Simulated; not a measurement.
**GeN₂+ (quartet): trial inputs and their diagnosis**

3 inputs are run for GeN₂+ (quartet) as typed; the log has to tell whether the result can be used and what must change.

Method: the settings change from run to run; program: unnamed code, Gaussian basis.

22 further runs of the same task are left out: 6 that didn't finish, 16 set aside as unsound or not needed.

**1. What is computed**

The geometry is a PBE0/def2-TZVP stationary point (not a proven minimum) of the parent state, kept for this charge and spin. No spin-orbit coupling is included. The filled d shell of Ge may be among the frozen orbitals whatever the setting's name suggests; the logs give the count.

3 atoms, charge 1, spin multiplicity 4.

Atoms are counted from 1 here; the program's logs count them from 0.

Bond lengths: N1–Ge2 1.716 Å, Ge2–N3 1.716 Å. Angles: N1–Ge2–N3 180.0°.

**2. Input 1**

The input, in.yaml:

```yaml
crystal:
  periodic: [false, false, false]
  atoms:
    - {symbol: N, position_ang: [0.000000, 0.000000, 1.715500]}
    - {symbol: Ge, position_ang: [0.000000, 0.000000, 0.000000]}
    - {symbol: N, position_ang: [0.000000, 0.000000, -1.715500]}
basis:
  gaussian: {orbitals: def2-SVP}
total_charge: 1
magnetization: {spin_polarized: false, initial_magnetization: 3}
hamiltonian: {xc: r2scan}
correlation: {method: fic_mrcisd_q, electrons: valence, active_space: {window: {electrons: 5, orbitals: 5}}}
```

The run is started by

```
$ dft run in.yaml --threads 1 --pin off --events-out ev --progress --plain --max-ram 2393MiB
```

The program printed:

```text
Error: invalid value for `correlation.active_space`: it starts from restricted Hartree–Fock orbitals; set hamiltonian.xc: hf without magnetization.spin_polarized
```

Run time: 0.03 s. Hardware: 1 thread of Arm Neoverse V1, shared host.

What is wrong: The run was refused. An active space is asked on a functional's orbitals. To mend it, start from Hartree-Fock.

**3. Input 2**

The input, in.yaml:

```yaml
crystal:
  periodic: [false, false, false]
  atoms:
    - {symbol: N, position_ang: [0.300000, 0.050000, 0.000000]}
    - {symbol: Ge, position_ang: [0.000000, 0.000000, 0.000000]}
    - {symbol: N, position_ang: [0.000000, 0.000000, -1.715500]}
basis:
  gaussian: {orbitals: cc-pVDZ}
total_charge: 1
magnetization: {spin_polarized: true, initial_magnetization: 3}
correlation: {method: mp2, electrons: valence}
output: {forces: true}
```

Same command.

The program printed, cut to the lines that bear on the results:

```text
Functional definition: HF
  name "HF"
  cite "Fock, Z. Phys. 61, 126 (1930) doi:10.1007/BF01340294"
  parent pbe
[...]
605 factors; integrals over basis functions are off by at most 8.4e-4 eV
[...]
a density is far from that of the atoms, so the factors are made again for it
718 factors; integrals over basis functions are off by at most 2.3e-4 eV
[...]
mean field -57364.62733777 eV, -2108.1111715222 hartree, gradient 2.4e-6 eV, S^2 3.826924; 3 other end points of the search recorded, 0 dependent functions left out
11 core orbitals not correlated: weight in the atoms' cores, before any rotation towards them, 0.823 or more for the frozen orbitals, at most 0.168 for the correlated occupied ones
reference -57364.62733777 eV, -2108.1111715222 hartree; 13, 10 occupied and 31, 34 virtual orbitals, 718 factors
second order -8.33759644 eV of doubles, -0.00000000 eV of singles
[...]
Total energy: -57372.96493421 eV, -2108.4175725399 hartree
Atom 0 at     0.300000     0.050000     0.000000 Å, force 14364.253436  2394.042239    14.956023 eV/Å
Atom 1 at     0.000000     0.000000     0.000000 Å, force -14361.637985 -2393.606331    -6.579117 eV/Å
Atom 2 at     0.000000     0.000000    -1.715500 Å, force    -2.615450    -0.435908    -8.376906 eV/Å
Dipole moment:    -0.028753    -0.004792     0.512604 e Å
```

Run time: 6 s. Hardware: 1 thread of Arm Neoverse V1, shared host.

**Diagnosis.** The run converged, which proves nothing about the input. One atom lies on top of another. The shortest distance is 0.30 Å, against 1.72 Å in the geometry of step 1. Its energy belongs to another geometry. Fix: restore its position.

**4. Input 3**

The input, in.yaml:

```yaml
crystal:
  periodic: [false, false, false]
  atoms:
    - {symbol: N, position_ang: [0.050000, 0.000000, 0.050000]}
    - {symbol: Ge, position_ang: [0.000000, 0.000000, 0.000000]}
    - {symbol: N, position_ang: [0.000000, 0.000000, -1.715500]}
basis:
  gaussian: {orbitals: cc-pVDZ}
total_charge: 1
magnetization: {spin_polarized: true, initial_magnetization: 3}
hamiltonian: {pseudopotentials: {relativity: none}}
correlation: {method: bccd_t, electrons: outside_noble_gas}
```

Same command.

The program printed, cut to the lines that bear on the results:

```text
Functional definition: HF
  name "HF"
  cite "Fock, Z. Phys. 61, 126 (1930) doi:10.1007/BF01340294"
  parent pbe
[...]
597 factors; integrals over basis functions are off by at most 6.8e-4 eV
[...]
a density is far from that of the atoms, so the factors are made again for it
655 factors; integrals over basis functions are off by at most 3.2e-4 eV
[...]
mean field -31895.50465833 eV, -1172.1381766442 hartree, gradient 1.6e-6 eV, S^2 3.784019; 25 other end points of the search recorded, 0 dependent functions left out
determinant -31895.50465833 eV, -1172.1381766442 hartree, with singles and doubles -31900.92603788 eV, -1172.3374086678 hartree
determinant -31895.20422334 eV, -1172.1271358619 hartree, with singles and doubles -31900.58678101 eV, -1172.3249412078 hartree
[...]
determinant -31895.50465833 eV, -1172.1381766442 hartree, with singles and doubles -31900.92618529 eV, -1172.3374140852 hartree
determinant -31895.20422334 eV, -1172.1271358619 hartree, with singles and doubles -31900.58714616 eV, -1172.3249546269 hartree
determinant -31895.13499767 eV, -1172.1245918652 hartree, with singles and doubles -31900.45031887 eV, -1172.3199263165 hartree
16 core orbitals not correlated: weight in the atoms' cores, before any rotation towards them, 0.321 or more for the frozen orbitals, at most 0.058 for the correlated occupied ones
reference -31895.50465833 eV, -1172.1381766442 hartree; 8, 5 occupied and 31, 34 virtual orbitals, 655 factors
second order -4.93931013 eV of doubles, -0.00000000 eV of singles
cycle   1  -5.41395414 eV  change    7.6e-3 eV  update   4.0e-3
[...]
cycle   7  -5.41444831 eV  change   -1.2e-7 eV  update   6.5e-6
perturbative correction -0.09672109 eV, -0.0035544347 hartree
Total energy: -31901.01582774 eV, -1172.3407083841 hartree
```

Wall time 70 s (1 thread of Arm Neoverse V1, shared host).

Diagnosis: The run converged, which proves nothing about the input. One atom lies on top of another. The shortest distance is 0.07 Å, against 1.72 Å in the geometry of step 1. Its energy belongs to another geometry. To mend it, restore its position.

**5. How the runs ended**

```tsv
input	level	ended	cause	time
1	MRCISD+Q(5,5)/def2-SVP	refused	an active space is asked on a functional's orbitals	0.03 s
2	MP2 on UHF/cc-pVDZ	converged	one atom lies on top of another	6 s
3	BCCD(T) on UHF/cc-pVDZ	converged	one atom lies on top of another	70 s
```

1 refused, 2 converged. The input that converges on a wrong geometry or spin is the dangerous one: no error points at it, so geometry and ⟨S²⟩ have to be checked.
